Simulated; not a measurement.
# ZrC: response to strain

ZrC is deformed so: zz strain of +3 %. What stress and forces result, by LAPW, PAW and all-electron datasets made for the crystal?

Computed with an electronic-structure code (DFT PBEsol, scalar-relativistic, unless a step's input says otherwise).

### Step 1. The system as given

Symmetry: Fm-3m, No. 225, cubic system. Conventional cell: a = 4.700 Å, b = 4.700 Å, c = 4.700 Å, α = 90.00°, β = 90.00°, γ = 90.00°. Zr (site symmetry m-3m) is surrounded by 6 C at 2.35 Å. Around C (site symmetry m-3m) lie 6 Zr at 2.35 Å.

Structure file:

```cif
data_structure
_symmetry_space_group_name_H-M 'P 1'
_symmetry_Int_Tables_number 1
_cell_length_a 3.3237
_cell_length_b 3.3237
_cell_length_c 3.3237
_cell_angle_alpha 60.000
_cell_angle_beta 60.000
_cell_angle_gamma 60.000
_cell_volume 25.96
loop_
_atom_site_label
_atom_site_type_symbol
_atom_site_fract_x
_atom_site_fract_y
_atom_site_fract_z
_atom_site_occupancy
Zr1 Zr 0.50000 0.50000 0.50000 1
C1 C 0.00000 0.00000 0.00000 1
```

Atoms are numbered in the order of the input: Zr1, C2.

### Step 2. After the deformation

Space group Fm-3m before, I4/mmm after.

### Step 3. LAPW, all electrons

File input.yaml:

```yaml
crystal:
  lattice:
    - [0.0, 2.35021, 2.4207163]
    - [2.35021, 0.0, 2.4207163]
    - [2.35021, 2.35021, 0.0]
  atoms:
    - { symbol: Zr, position: [0.5, 0.5, 0.5] }
    - { symbol: C, position: [0.0, 0.0, 0.0] }
kpoints:
  mp_grid: { grid: [15, 15, 15] }
  band_path:
    path:
      - [0.0, 0.0, 0.0]
      - [0.0, 0.5, 0.5]
      - [0.25, 0.75, 0.5]
      - [0.0, 0.5, 0.0]
      - [0.0, 0.0, 0.0]
      - [0.5, 0.5, 0.0]
      - [0.3678244886, 0.6321755114, 0.0]
      - [-0.3678244886, 0.3678244886, 0.0]
      - [0.0, 0.0, 0.0]
    npoints: 5
scf:
  occupations: { method: fermi_dirac, width: 0.05 }
hamiltonian:
  xc: pbesol
  pseudopotentials: { kind: all_electron, lapw: { basis_error: 0.00025 } }
output:
  forces: true
  stress: true
  eigenvalues: true
```

On the command line:

```console
dft run input.yaml --threads 1 --pin off --max-ram 3072MiB --backend cpu --events-out ev --progress --plain --runs-dir out
```

The log of the run:

```text
LAPW: plane waves up to 8.850 Å⁻¹, error target 2.5e-4 eV per atom; small_component_spin mean_spin; C in spheres of 1.053 Å, 6 of its electrons in bands, Dirac shells []; Zr in spheres of 1.297 Å, 30 of its electrons in bands, Dirac shells []
Engine: dft
Pseudopotentials: kind: all_electron
Pseudopotential: Zr, LAPW, valence charge 30, Koelling and Harmon's equation, gaussian nucleus
Pseudopotential: C, LAPW, valence charge 6, Koelling and Harmon's equation, gaussian nucleus
Functional definition: PBEsol
  exchange = pbesol_x
  correlation = pbesol_c
Crystal: 2 atoms, lattice volume = 26.742 Å³
Basis set: ecut = 298.38117525937946 eV, 331 PW (Γ), exchange–correlation at level 2
Bands: 22, of which v1, the nominal top of the filled ones, is band 18 counted from 1 (17 counted from 0)
Symmetry: 16 space group operations
Space group: I4/mmm (ITA 139), of the structure as read, at distance tolerance 3.0e-5 Å
k-points: 288 of 3375
Non-local potential: Zr, projectors of the file, none
Non-local potential: C, projectors of the file, none
Initial density: superposition of atomic densities (chi_scale 0.1, normalization cell, long waves kept (reshape's long-wave potential 0.00 eV rms))
Initial wavefunctions: plane waves of lowest kinetic energy (no species holds an atomic orbital)
Functional: x = pbesol(κ = 0.804, μ = 0.12345679012345678), c = pbesol(β = 0.046)
iter 1 solved again at ethr=1.47e-2 eV; its pass at ethr=1.00e-1 eV (dr2=5.30e0 eV) is discarded
SCF iter   1: F=—  HF=-98908.105098 eV  |F-HF|=—  |Δ(HF+E_count)|=         —  Δρ=1.16e-1  dr2=5.30e0  ethr=1.47e-2  ⟨swp⟩=2.0  Hψ=41953  notcnv=0
preconditioner: auto → Kerker (q_TF=auto, 2.867 Å⁻¹)  [metal: Δε(μ)=0.058 eV  Ē_g=18.110 eV  σ=0.050 eV  W_gap=0.26  n_scr=14 (ndim 8)  ℏωp=26.9 eV  f_vac=0.000  D(μ)=0.08/eV (n_scr^D=0)]
iter 2 solved again at ethr=1.91e-4 eV; its pass at ethr=1.47e-2 eV (dr2=6.89e-2 eV) is discarded
SCF iter   2: F=—  HF=-98906.373222 eV  |F-HF|=—  |Δ(HF+E_count)|=    1.73e0  Δρ=1.92e-2  dr2=6.85e-2  ethr=1.91e-4  ⟨swp⟩=2.0  Hψ=31948  notcnv=0
SCF iter   3: F=—  HF=-98906.362375 eV  |F-HF|=—  |Δ(HF+E_count)|=         —  Δρ=2.44e-2  dr2=2.43e-1  ethr=1.90e-4  ⟨swp⟩=2.9  Hψ=21182  notcnv=0
the basis was enlarged: its passes take 262.6 KiB over the memory plan, 1 of 1 planned eigensolver slots
SCF iter   4: F=—  HF=-98906.338503 eV  |F-HF|=—  |Δ(HF+E_count)|=   2.39e-2  Δρ=3.11e-3  dr2=9.63e-4  ethr=1.90e-4  ⟨swp⟩=2.0  Hψ=20618  notcnv=0
SCF iter   5: F=—  HF=-98906.336819 eV  |F-HF|=—  |Δ(HF+E_count)|=   1.68e-3  Δρ=1.26e-3  dr2=2.73e-4  ethr=2.68e-6  ⟨swp⟩=2.9  Hψ=19992  notcnv=0
SCF iter   6: F=—  HF=-98906.336443 eV  |F-HF|=—  |Δ(HF+E_count)|=   3.76e-4  Δρ=5.43e-4  dr2=1.09e-4  ethr=7.58e-7  ⟨swp⟩=2.4  Hψ=19767  notcnv=0
SCF iter   7: F=—  HF=-98906.336416 eV  |F-HF|=—  |Δ(HF+E_count)|=   2.72e-5  Δρ=2.10e-4  dr2=1.38e-5  ethr=3.03e-7  ⟨swp⟩=2.0  Hψ=19611  notcnv=0
SCF iter   8: F=—  HF=-98906.336414 eV  |F-HF|=—  |Δ(HF+E_count)|=   1.33e-6  Δρ=7.01e-5  dr2=1.87e-6  ethr=3.84e-8  ⟨swp⟩=2.0  Hψ=19611  notcnv=0
SCF iter   9: F=—  HF=-98906.336414 eV  |F-HF|=—  |Δ(HF+E_count)|=   6.01e-7  Δρ=2.46e-5  dr2=2.05e-7  ethr=5.19e-9  ⟨swp⟩=2.0  Hψ=19614  notcnv=0
SCF iter  10: F=-98906.336414 eV  HF=-98906.336414 eV  |F-HF|=2.42e-9  |Δ(HF+E_count)|=   5.99e-8  Δρ=3.67e-6  dr2=3.84e-9  ethr=5.69e-10  ⟨swp⟩=2.0  Hψ=19614  notcnv=0
SCF 1 converged in 10 iterations: F = -98906.336414 eV  dr2 = 3.84e-9
NSCF: frozen V_eff on 41 k-points
SCF converged after 10 iterations
Free energy (F): -98906.336414 eV
Harris-Foulkes:  -98906.336414 eV  (|F-HF|=2.42e-9)
Internal energy: -98906.333959 eV  (E = F + TS)
E sigma→0 (E₀):  -98906.335186 eV
Entropy (-TS):   -0.002454 eV (-1.227 meV/atom)
Fermi energy:    15.848834 eV
--- Per-component energies (eV) ---
  E_band       = -4581.568463
  E_kinetic    = 102109.103095
  E_xc         = -3197.179321
  E_electrostatic = -197818.257732  (all electrons and nuclei)
  E_smearing   = -0.002454  (= −TS)
  E_closure    = 0.000000  (closes the sum)
  E_atoms      = -98887.051451  (free atoms, spherical and without spin; not in F)
  Σ components = -98906.336414   (vs F -98906.336414, Δ=0.00e0)
  Basis errors (estimates in eV, not in F): energy 9.0e-5 per atom: plane waves 8.0e-5 (4.5e-5 summed), levels above the bands 6.9e-29, relativity 7.5e-9, radial functions 9.7e-6, core shells 5.8e-12; eigenvalues (radial functions only) 7.5e-7; not estimated: angular momenta, meshes, grids; target (lapw.basis_error) 2.5e-4; muffin-tin radii C 1.053 Å, Zr 1.297 Å
--- Forces (eV/Å), atoms counted from 1 ---
  atom   1  Zr     0.00000000     0.00000000    -0.00000000
  atom   2  C     -0.00000000     0.00000000     0.00000000
  max |Σ_I F_I| component: 4.73e-30 eV/Å
--- Stress (GPa, compression-positive) ---
       -7.302869       0.000000       0.000000
        0.000000      -7.302869       0.000000
        0.000000       0.000000     -16.050763
  P = ⅓ Tr σ = -10.2188 GPa (-102.188 kbar)
--- Band table (eV; the first three rows and the last of 288) ---
  k-point 0: bands = ["-381.6477", "-294.7855", "-294.7714", "-294.7714", "-247.5395", "-152.2164", "-152.2164", "-152.2063", "-152.2059", "-152.1925", "-32.2266", "-10.0047", "-9.9769", "-9.9769", "4.6745", "16.7106", "16.7190", "16.8446", "16.8446", "17.0024", "17.0024", "18.3631"]
  k-point 1: bands = ["-381.6477", "-294.7855", "-294.7714", "-294.7714", "-247.5395", "-152.2164", "-152.2164", "-152.2063", "-152.2059", "-152.1925", "-32.2228", "-10.0274", "-9.9944", "-9.9794", "4.7724", "15.9765", "16.1336", "16.2757", "17.0740", "17.2042", "17.4948", "18.9313"]
  k-point 2: bands = ["-381.6477", "-294.7855", "-294.7714", "-294.7714", "-247.5395", "-152.2164", "-152.2164", "-152.2063", "-152.2059", "-152.1925", "-32.2118", "-10.1241", "-10.0102", "-9.9863", "5.0551", "14.9713", "15.3308", "15.4548", "17.3935", "17.4989", "17.9076", "20.0198"]
  k-point 287: bands = ["-381.6477", "-294.7855", "-294.7714", "-294.7714", "-247.5395", "-152.2164", "-152.2164", "-152.2063", "-152.2059", "-152.1925", "-32.1141", "-10.6563", "-10.2323", "-10.2090", "5.9190", "13.5327", "14.0659", "15.7845", "16.0815", "20.4684", "21.2559", "21.3048"]
```

It took 58 s on 1 thread of Arm Neoverse V1, shared host; peak memory 0.75 GiB.

Read from it: pressure -10.22 GPa; no gap.

### Step 4. PAW with frozen cores

File input.yaml:

```yaml
crystal:
  lattice:
    - [0.0, 2.35021, 2.4207163]
    - [2.35021, 0.0, 2.4207163]
    - [2.35021, 2.35021, 0.0]
  atoms:
    - { symbol: Zr, position: [0.5, 0.5, 0.5] }
    - { symbol: C, position: [0.0, 0.0, 0.0] }
kpoints:
  mp_grid: { grid: [15, 15, 15] }
scf:
  occupations: { method: fermi_dirac, width: 0.05 }
hamiltonian:
  xc: pbesol
  pseudopotentials: { kind: paw }
output:
  forces: true
  stress: true
  eigenvalues: true
  efg: { contact_densities: true }
```

On the command line:

```console
dft run input.yaml --threads 1 --pin off --max-ram 3072MiB --backend cpu --events-out ev --progress --plain --runs-dir out
```

The log of the run:

```text
Zr: output.efg is read without spin–orbit coupling, which moves field gradients at and beside such atoms by some per cent and up to a factor of two; PAW files take it under magnetization.noncollinear and magnetization.spin_orbit
Engine: dft
Pseudopotentials: kind: paw
Pseudopotential: Zr, paw, valence charge 12, recommended cutoff 420 eV (normal)
Pseudopotential: C, paw, valence charge 4, recommended cutoff 420 eV (normal)
Functional definition: PBEsol
  exchange = pbesol_x
  correlation = pbesol_c
Crystal: 2 atoms, lattice volume = 26.742 Å³
Basis set: ecut = 420 eV, 533 PW (Γ), exchange–correlation on 48×48×48 points (8 copies of the dense FFT grid, shifted against one another)
Bands: 12, of which v1, the nominal top of the filled ones, is band 8 counted from 1 (7 counted from 0)
Symmetry: 16 space group operations
Space group: I4/mmm (ITA 139), of the structure as read, at distance tolerance 3.0e-5 Å
k-points: 288 of 3375
Non-local potential: Zr, projectors of the file, l = 0: 3, l = 1: 2, l = 2: 2, l = 3: 2
Non-local potential: C, projectors of the file, l = 0: 2, l = 1: 2, l = 2: 1
PAW form: soft (Blöchl's): semilocal exchange-correlation on the pseudo side does not see the compensation charge
PAW frozen core: Zr, regenerated for the run's functional, and the local potential with it (the file was generated under x = pbe(κ = 0.804, μ = 0.2195149727645171), c = pbe(β = 0.06672455060314922))
PAW frozen core: C, regenerated for the run's functional, and the local potential with it (the file was generated under x = pbe(κ = 0.804, μ = 0.2195149727645171), c = pbe(β = 0.06672455060314922))
PAW one-centre angular grid: Zr, 590 points (default); XC on 64 Gauss nodes
PAW one-centre angular grid: C, 110 points (default); XC on 64 Gauss nodes
Initial density: superposition of atomic densities (neutral atoms: chi_scale 0, normalization atom), corrected by the library's trained network
Initial wavefunctions: pseudopotential atomic-orbital guess
Functional: x = pbesol(κ = 0.804, μ = 0.12345679012345678), c = pbesol(β = 0.046)
SCF iter   1: F=—  HF=-4377.120878 eV  |F-HF|=—  |Δ(HF+E_count)|=         —  Δρ=8.51e-3  dr2=2.48e-2  ethr=1.77e-3  ⟨swp⟩=5.0  Hψ=17356  notcnv=0
preconditioner: auto → none  [metal: Δε(μ)=0.051 eV  Ē_g=17.809 eV  σ=0.050 eV  W_gap=0.24  n_scr=8 (ndim 8)  ℏωp=26.9 eV  f_vac=0.000  D(μ)=0.29/eV (n_scr^D=0)  sad-step TF]
SCF iter   2: F=—  HF=-4377.116983 eV  |F-HF|=—  |Δ(HF+E_count)|=   3.90e-3  Δρ=5.24e-3  dr2=1.00e-2  ethr=1.55e-4  ⟨swp⟩=1.0  Hψ=5760  notcnv=0
SCF iter   3: F=—  HF=-4377.114800 eV  |F-HF|=—  |Δ(HF+E_count)|=   2.18e-3  Δρ=6.18e-4  dr2=4.96e-5  ethr=6.26e-5  ⟨swp⟩=2.0  Hψ=4892  notcnv=0
SCF iter   4: F=—  HF=-4377.114783 eV  |F-HF|=—  |Δ(HF+E_count)|=   1.70e-5  Δρ=1.45e-4  dr2=2.28e-6  ethr=3.10e-7  ⟨swp⟩=2.1  Hψ=5675  notcnv=0
iter 5 did not close the SCF: its close was put off for the readings that it lacked (scf_convergence_deferred on its scf_iter line)
SCF iter   5: F=-4377.114784 eV  HF=-4377.114784 eV  |F-HF|=4.59e-8  |Δ(HF+E_count)|=   5.10e-7  Δρ=2.04e-5  dr2=6.51e-8  ethr=1.43e-8  ⟨swp⟩=2.9  Hψ=5727  notcnv=0
SCF iter   6: F=-4377.114784 eV  HF=-4377.114784 eV  |F-HF|=1.50e-10  |Δ(HF+E_count)|=   2.76e-8  Δρ=1.75e-6  dr2=4.00e-10  ethr=4.07e-10  ⟨swp⟩=2.3  Hψ=12272  notcnv=0
SCF 1 converged in 6 iterations: F = -4377.114784 eV  dr2 = 4.00e-10
SCF converged after 6 iterations
Free energy (F): -4377.114784 eV
Harris-Foulkes:  -4377.114784 eV  (|F-HF|=1.50e-10)
Internal energy: -4377.112330 eV  (E = F + TS)
E sigma→0 (E₀):  -4377.113557 eV
Entropy (-TS):   -0.002454 eV (-1.227 meV/atom)
Fermi energy:    14.243339 eV
--- Per-component energies (eV) ---
  E_band       = -58.170902
  E_kinetic    = 419.837186
  E_local      = -611.319601  (includes V_loc(G=0)·N_el)
  E_nonlocal   = 105.945313
  E_hartree    = 182.386998
  E_xc         = -209.030209
  E_vxc        = -250.818860  (∫ρ·V_xc dr)
  E_paw        = -2994.065924  (= ΣΔE_a)
  E_vpaw       = -86.588643  (= ΣTr[D̂ρ^β])
  E_aug_tail   = 0.000031  (compensation charges beyond the density's cutoff)
  E_ewald      = -1271.052945
  E_core_change = 0.186821  (= ΣΔE_core)
  E_smearing   = -0.002454  (= −TS)
  E_closure    = 0.000000  (closes the sum)
  Σ components = -4377.114784   (vs F -4377.114784, Δ=0.00e0)
--- Forces (eV/Å), atoms counted from 1 ---
  atom   1  Zr     0.00000000     0.00000000     0.00000000
  atom   2  C     -0.00000000     0.00000000    -0.00000000
  max |Σ_I F_I| component: 2.21e-29 eV/Å
--- Stress (GPa, compression-positive) ---
       -7.358510       0.000000       0.000000
        0.000000      -7.358510       0.000000
        0.000000       0.000000     -16.106699
  P = ⅓ Tr σ = -10.2746 GPa (-102.746 kbar)
--- PAW observables at the nuclei: V_zz in 10²¹ V/m², potentials from the cell's mean, atoms counted from 1 ---
  atom   1  Zr V_zz =    +4.380495   η = 0.0000   by run symmetry: allowed
            electrostatic potential = -5929.156811 V   contact ρ = 489711.550917 e/Å³
  atom   2  C  V_zz =    +0.363318   η = 0.0000   by run symmetry: allowed
            electrostatic potential = -422.572627 V   contact ρ = 862.662617 e/Å³
--- Band table (eV; the first three rows and the last of 288) ---
  k-point 0: bands = ["-33.8348", "-11.6121", "-11.5842", "-11.5842", "3.0686", "15.1054", "15.1139", "15.2391", "15.2391", "15.3971", "15.3971", "16.7584"]
  k-point 1: bands = ["-33.8310", "-11.6348", "-11.6017", "-11.5866", "3.1664", "14.3710", "14.5282", "14.6703", "15.4688", "15.5989", "15.8895", "17.3266"]
  k-point 2: bands = ["-33.8200", "-11.7314", "-11.6175", "-11.5935", "3.4492", "13.3657", "13.7253", "13.8492", "15.7881", "15.8934", "16.3023", "18.4151"]
  k-point 287: bands = ["-33.7223", "-12.2635", "-11.8395", "-11.8162", "4.3123", "11.9267", "12.4606", "14.1791", "14.4763", "18.8636", "19.6480", "19.6971"]
```

Wall time 6.3 s (1 thread of Arm Neoverse V1, shared host); peak memory 0.41 GiB.

Result: pressure -10.27 GPa; no gap; Vzz Zr1 4.38 (η = 0.00), C2 0.36 (η = 0.00) (10²¹ V/m²).

(Part 1 of 2 ends here.)
